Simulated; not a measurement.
# ScPt3: response to strain, part 2 of 2

Aim: deform ScPt3 (equal xx and yy strain of +1 %) and compute stress, forces and field gradients with LAPW, PAW and all-electron datasets made for the crystal.

DFT PBEsol; a database cell (COD). «Crystal datasets» are all-electron PAW datasets made for this crystal.

### 5 All-electron PAW on datasets made for the crystal

File input.yaml:

```yaml
crystal:
  lattice:
    - [3.99354, 0.0, 0.0]
    - [0.0, 3.99354, 0.0]
    - [0.0, 0.0, 3.954]
  atoms:
    - { symbol: Sc, position: [0.0, 0.0, 0.0] }
    - { symbol: Pt, position: [0.0, 0.5, 0.5] }
    - { symbol: Pt, position: [0.5, 0.0, 0.5] }
    - { symbol: Pt, position: [0.5, 0.5, 0.0] }
kpoints:
  mp_grid: { grid: [9, 9, 9] }
scf:
  occupations: { method: fermi_dirac, width: 0.03 }
hamiltonian:
  xc: pbesol
  pseudopotentials: { kind: all_electron, datasets: crystal }
output:
  forces: true
  stress: true
  eigenvalues: true
  efg: { contact_densities: true }
```

On the command line:

```
$ dft run input.yaml --threads 1 --pin off --max-ram 4096MiB --backend cpu --events-out ev --progress --plain --runs-dir out
```

The program printed:

```text
hamiltonian.pseudopotentials.datasets: crystal makes datasets for this crystal and solves the spheres of its atoms anew in each pass: cutoff 260.0 eV, the density's 1040.0 eV; for an error of 0.50 meV an atom under PBE, 2.0 meV for the cell; an energy difference from a run of another recipe may be off by several times the error for the cell, under r2SCAN by more, where some 0.1 meV an atom stays at smaller errors; Sc in spheres of 1.376 Å, 11 of its electrons in bands; Pt in spheres of 1.376 Å, 18 of its electrons in bands
band count auto-derived: 41 (N_el = 65.0; filled up to band 33; 39 by the electrons, moments and atoms)
Pt: output.efg is read without spin–orbit coupling, which moves field gradients at and beside such atoms by some per cent and up to a factor of two; PAW files take it under magnetization.noncollinear and magnetization.spin_orbit
Engine: dft
Pseudopotentials: kind: all_electron
Pseudopotential: Sc, paw, valence charge 11, recommended cutoff 260 eV (normal), Koelling and Harmon's equation, gaussian nucleus
Pseudopotential: Pt, paw, valence charge 18, recommended cutoff 260 eV (normal), Koelling and Harmon's equation, gaussian nucleus
Functional definition: PBEsol
  exchange = pbesol_x
  correlation = pbesol_c
Crystal: 4 atoms, lattice volume = 63.060 Å³
Basis set: ecut = 260 eV, 619 PW (Γ), exchange–correlation on 48×48×48 points (8 copies of the dense FFT grid, shifted against one another)
Bands: 41, of which v1, the nominal top of the filled ones, is band 33 counted from 1 (32 counted from 0)
Symmetry: 16 space group operations
Space group: P4/mmm (ITA 123), of the structure as read, at distance tolerance 4.0e-5 Å
k-points: 75 of 729
Non-local potential: Sc, projectors of the file, l = 0: 2, l = 1: 2, l = 2: 2
Non-local potential: Pt, projectors of the file, l = 0: 3, l = 1: 2, l = 2: 2
PAW form: soft (Blöchl's): semilocal exchange-correlation on the pseudo side does not see the compensation charge
PAW one-centre angular grid: Sc, 590 points (default); XC on its mesh's 1957 points in the sphere
PAW one-centre angular grid: Pt, 590 points (default); XC on its mesh's 1817 points in the sphere
Initial density: superposition of atomic densities (neutral atoms: chi_scale 0, normalization atom)
Initial wavefunctions: pseudopotential atomic-orbital guess
Functional: x = pbesol(κ = 0.804, μ = 0.12345679012345678), c = pbesol(β = 0.046)
iter 1 solved again at ethr=2.45e-2 eV; its pass at ethr=1.00e-1 eV (dr2=1.59e1 eV) is discarded
SCF iter   1: F=—  HF=-1523232.659149 eV  |F-HF|=—  |Δ(HF+E_count)|=         —  Δρ=1.42e-1  dr2=1.65e1  ethr=2.45e-2  ⟨swp⟩=2.0  Hψ=14880  notcnv=0
preconditioner: auto → Kerker (q_TF=auto, 2.742 Å⁻¹)  [metal: Δε(μ)=0.029 eV  Ē_g=10.614 eV  σ=0.030 eV  W_gap=0.24  n_scr=26 (ndim 8)  ℏωp=29.2 eV  f_vac=0.000  D(μ)=2.14/eV (n_scr^D=18)]
SCF iter   2: F=—  HF=-1523230.434438 eV  |F-HF|=—  |Δ(HF+E_count)|=    2.22e0  Δρ=6.27e-2  dr2=2.91e0  ethr=2.45e-2  ⟨swp⟩=2.1  Hψ=6163  notcnv=0
iter 3 solved again at ethr=1.70e-4 eV; its pass at ethr=4.48e-3 eV (dr2=1.11e-1 eV) is discarded
SCF iter   3: F=—  HF=-1523229.500779 eV  |F-HF|=—  |Δ(HF+E_count)|=   9.34e-1  Δρ=1.36e-2  dr2=1.10e-1  ethr=1.70e-4  ⟨swp⟩=2.0  Hψ=13754  notcnv=0  defer=1
SCF iter   4: F=—  HF=-1523229.817613 eV  |F-HF|=—  |Δ(HF+E_count)|=   3.17e-1  Δρ=1.97e-2  dr2=3.15e-1  ethr=1.69e-4  ⟨swp⟩=3.0  Hψ=7652  notcnv=0  defer=1
SCF iter   5: F=—  HF=-1523229.810658 eV  |F-HF|=—  |Δ(HF+E_count)|=   6.96e-3  Δρ=2.16e-3  dr2=2.89e-3  ethr=1.69e-4  ⟨swp⟩=3.8  Hψ=7327  notcnv=0  defer=1
SCF iter   6: F=—  HF=-1523229.816745 eV  |F-HF|=—  |Δ(HF+E_count)|=   6.09e-3  Δρ=2.29e-3  dr2=4.65e-3  ethr=4.45e-6  ⟨swp⟩=3.0  Hψ=7992  notcnv=0  defer=1
SCF iter   7: F=—  HF=-1523229.816356 eV  |F-HF|=—  |Δ(HF+E_count)|=   3.89e-4  Δρ=5.01e-4  dr2=2.12e-4  ethr=4.45e-6  ⟨swp⟩=3.0  Hψ=5995  notcnv=0
SCF iter   8: F=—  HF=-1523229.816318 eV  |F-HF|=—  |Δ(HF+E_count)|=   3.80e-5  Δρ=2.14e-4  dr2=4.94e-5  ethr=3.26e-7  ⟨swp⟩=3.0  Hψ=5804  notcnv=0
SCF iter   9: F=—  HF=-1523229.816281 eV  |F-HF|=—  |Δ(HF+E_count)|=   3.79e-5  Δρ=5.14e-5  dr2=1.93e-6  ethr=7.59e-8  ⟨swp⟩=3.0  Hψ=5680  notcnv=0
SCF iter  10: F=—  HF=-1523229.816281 eV  |F-HF|=—  |Δ(HF+E_count)|=   1.64e-7  Δρ=3.99e-5  dr2=1.25e-6  ethr=2.97e-9  ⟨swp⟩=3.0  Hψ=6741  notcnv=0
SCF iter  11: F=—  HF=-1523229.816281 eV  |F-HF|=—  |Δ(HF+E_count)|=   1.42e-7  Δρ=1.70e-5  dr2=2.81e-7  ethr=1.92e-9  ⟨swp⟩=3.0  Hψ=5719  notcnv=0
SCF iter  12: F=-1523229.816281 eV  HF=-1523229.816281 eV  |F-HF|=6.38e-8  |Δ(HF+E_count)|=   2.79e-8  Δρ=8.41e-6  dr2=7.66e-8  ethr=4.32e-10  ⟨swp⟩=2.1  Hψ=5536  notcnv=0
SCF 1 converged in 12 iterations: F = -1523229.816326 eV  dr2 = 7.66e-8
  Residual-converged pass: ⟨swp⟩=3.1  Hψ=7335  notcnv=0  max |occ|·‖R‖ = 6.2e-6 eV (tolerance 6.7e-6 eV)  dr2=7.60e-8  dr2_onsite=9.67e-9  max |Δocc| = 4.5e-10
SCF converged after 12 iterations
Free energy (F): -1523229.816326 eV
Harris-Foulkes:  -1523229.816326 eV  (|F-HF|=6.38e-8)
Internal energy: -1523229.808557 eV  (E = F + TS)
E sigma→0 (E₀):  -1523229.812442 eV
Entropy (-TS):   -0.007770 eV (-1.942 meV/atom)
Past the cutoff: the bands carry plane waves up to 1.75 times it, of which those up to 1.5 times it add -0.000647 eV an atom, each by itself; the spheres take 0.000455 eV an atom off the energy for waves past 1.75 times it
By the cutoff:   a pressure is off by up to 0.009 GPa (1.2 times the spheres' own share and the shells' term, over an atom's volume, and 0.004 GPa: a bound that held against runs at twice the plane waves)
Past the cutoffs: a stress includes 0.0004 GPa for waves and charges beyond them, in addition to the slope of what the spheres take
In the spheres:  the bands' charges fall short by 2.4e-6 e at most (sound up to 1e-3)
Fermi energy:    24.262724 eV
--- Per-component energies (eV) ---
  The terms above E_closure are by the made datasets' own strengths, without shells solved beside the bands.
--- Forces (eV/Å), atoms counted from 1 ---
  atom   1  Sc    -0.00000000     0.00000000     0.00000000
  atom   2  Pt     0.00000000    -0.00000000     0.00000000
  atom   3  Pt    -0.00000000    -0.00000000     0.00000000
  atom   4  Pt     0.00000000     0.00000000     0.00000000
  max |Σ_I F_I| component: 4.73e-29 eV/Å
--- Stress (GPa, compression-positive) ---
       -5.020068       0.000000       0.000000
        0.000000      -5.020068       0.000000
        0.000000       0.000000      -3.552074
  P = ⅓ Tr σ = -4.5307 GPa (-45.307 kbar)
--- PAW observables at the nuclei: V_zz in 10²¹ V/m², potentials from the cell's mean, atoms counted from 1 ---
  atom   1  Sc V_zz =    -0.014330   η = 0.0000   by run symmetry: allowed
            electrostatic potential = -2382.059388 V   contact ρ = 48476.311693 e/Å³
  atom   2  Pt V_zz =    -4.728287   η = 0.2140   by run symmetry: allowed
            electrostatic potential = -16121.947545 V   contact ρ = 12062263.782462 e/Å³
  atom   3  Pt V_zz =    -4.728287   η = 0.2140   by run symmetry: allowed
            electrostatic potential = -16121.947546 V   contact ρ = 12062263.782476 e/Å³
  atom   4  Pt V_zz =    -4.314211   η = 0.0000   by run symmetry: allowed
            electrostatic potential = -16121.957717 V   contact ρ = 12062262.226436 e/Å³
--- Band table (eV; the first three rows and the last of 75) ---
  k-point 0: bands = ["-74.0702", "-74.0467", "-74.0382", "-28.3803", "-28.3803", "-28.3776", "-28.2044", "-28.1987", "-28.1987", "-28.1087", "-28.1087", "-28.1045", "-24.5248", "-3.2683", "-3.2683", "-3.2681", "15.2305", "18.0453", "18.3171", "18.3362", "18.5882", "18.5902", "18.5902", "21.5341", "21.5341", "21.6171", "23.1931", "23.2976", "24.2633", "24.6804", "24.7606", "24.7606", "26.5749", "26.5749", "26.7647", "27.5473", "27.6014"]
  k-point 1: bands = ["-74.0695", "-74.0467", "-74.0389", "-28.3756", "-28.3756", "-28.3700", "-28.2048", "-28.1995", "-28.1995", "-28.1134", "-28.1126", "-28.1126", "-24.5236", "-3.2752", "-3.2694", "-3.2694", "15.3904", "18.1441", "18.3969", "18.4495", "18.6432", "18.6850", "18.6850", "21.5273", "21.5735", "21.5735", "23.1700", "23.2076", "24.1304", "24.1770", "24.1770", "24.6809", "25.8161", "26.7997", "26.7997", "27.4814", "27.7703"]
  k-point 2: bands = ["-74.0678", "-74.0466", "-74.0406", "-28.3628", "-28.3628", "-28.3482", "-28.2057", "-28.2022", "-28.2022", "-28.1390", "-28.1229", "-28.1229", "-24.5207", "-3.2931", "-3.2721", "-3.2721", "15.8526", "18.4090", "18.5553", "18.7984", "18.8283", "18.9661", "18.9661", "21.2851", "21.6563", "21.6563", "22.8116", "23.1830", "23.1830", "23.2272", "23.7537", "24.2160", "24.6819", "26.6825", "26.6825", "27.3041", "27.6582"]
  k-point 74: bands = ["-74.0553", "-74.0548", "-74.0447", "-28.4705", "-28.3365", "-28.3355", "-28.3350", "-28.1457", "-28.1303", "-28.1168", "-28.1053", "-28.1051", "-24.5196", "-3.2958", "-3.2924", "-3.2914", "17.8368", "17.9385", "17.9409", "18.5840", "20.5596", "20.6132", "20.7093", "21.3788", "21.5458", "21.5827", "22.0841", "22.1822", "23.4286", "23.6017", "23.6192", "24.3109", "24.4460", "25.2014", "25.2040", "26.8177", "26.8559"]
```

It took 50 s on 1 thread of Arm Neoverse V1, shared host; peak memory 0.98 GiB.

This run gives: pressure -4.53 GPa; no gap; Vzz Sc1 -0.01 (η = 0.00), Pt2 -4.73 (η = 0.21), Pt4 -4.31 (η = 0.00) (10²¹ V/m²).

### 6 Stress and forces compared

Stress (GPa, compression positive):

```tsv
method	xx	yy	zz	yz	xz	xy
LAPW	-5.02	-5.02	-3.55	0.00	0.00	0.00
PAW	-5.02	-5.02	-3.55	0.00	0.00	0.00
crystal datasets	-5.02	-5.02	-3.55	0.00	0.00	0.00
```

| method | pressure (GPa) | Vzz Sc1 (10²¹ V/m²) | Vzz Pt2 (10²¹ V/m²) | Vzz Pt4 (10²¹ V/m²) | SCF cycles, by the record's count |
| --- | --- | --- | --- | --- | --- |
| LAPW | -4.53 | – | – | – | 13 |
| PAW | -4.53 | -0.01 | -4.74 | -4.33 | 6 |
| crystal datasets | -4.53 | -0.01 | -4.73 | -4.31 | 12 |

### 7 Outcome

What follows sums up all 2 parts.

| quantity | value |
| --- | --- |
| pressure | LAPW -4.53, PAW -4.53, crystal datasets -4.53 GPa |
| largest shear or deviatoric stress (LAPW) | 0.98 GPa |

In words: The largest part of the stress beyond the pressure is 0.98 GPa in size, in the zz component; the atoms are carried along and not relaxed. No run of the undeformed cell stands beside it, so pressure and stress hold what the given cell had before the change, as far as its symmetry allows. PAW: stress within 0.01 GPa of LAPW. Crystal datasets: stress within 0.01 GPa of LAPW. Spin-orbit coupling is left out, though the cell holds Pt; in elements this heavy it can shift bands and gaps by tenths of an eV.
